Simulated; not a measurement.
BIr:

```
Ir B
1.0
     3.04211    0.00000    0.00000
    -1.52105    2.63454    0.00000
     0.00000    0.00000    2.70297
Ir B
1 1
Cartesian
  1.5211 0.8782 0.0000
  0.0000 0.0000 1.3515
```

The cell comes from a database or a generator and needn't be the stable form of this composition.

| Item | Value |
| --- | --- |
| Program | unnamed code |
| Task | relaxation of cell and atoms |
| Functional | PBE0 |
| Potentials or basis | built-in PAW |
| Cutoff | 420 eV (not typed: the program's choice for these potentials) |
| k mesh | 5 × 5 × 5 |
| Occupations | fermi-dirac, width 0.05 eV |
| Spin | no spin polarisation |

At the start: volume 10.83 Å³/atom.

Problem. Where does the relaxation end?

Solution. It ends after 6 steps and the volume is 10.59 Å³/atom (-2.3 %); space group P-6m2 (No. 187, to 0.05 Å).

The path:
| step | energy change (eV) | largest force (eV/Å) | volume (Å³) |
| --- | --- | --- | --- |
| 1 | 0.0000 | 0.0000 | 21.66 |
| 2 | -0.0099 | 0.0000 | 20.98 |
| 3 | -0.0116 | 0.0000 | 21.18 |
| 4 | -0.0117 | 0.0000 | 21.18 |
| 5 | -0.0117 | 0.0000 | 21.17 |
| 6 | -0.0114 | 0.0000 | 21.17 |

Final structure:
```
Ir B
1.0
     3.01602    0.00000    0.00000
    -1.50801    2.61195    0.00000
     0.00000    0.00000    2.68790
Ir B
1 1
Direct
  0.66667 0.33333 0.00000
  0.00000 0.00000 0.50000
```

Caveat: the k mesh is coarse (spacing up to 0.48 Å⁻¹), so the values aren't converged, least of all with exact exchange; the plane-wave basis is chosen anew once the cell has moved, so the energies of steps on either side of that aren't comparable; the PAW data sets come from PBE, with cores solved anew for the run's functional, which leaves a small shift of forces and pressure.

A run of the PBE0 cell relaxation behind this (2 atoms in its input) took 36 s of wall time on 2 threads of AMD EPYC 7R32 (Zen 2), with a peak memory of 0.67 GiB. The command was `dft run input.yaml --threads 2 --pin off --max-ram 5632MiB --backend cpu --events-out ev --progress --plain --runs-dir out`. The host was shared with other jobs. The program was a development build.
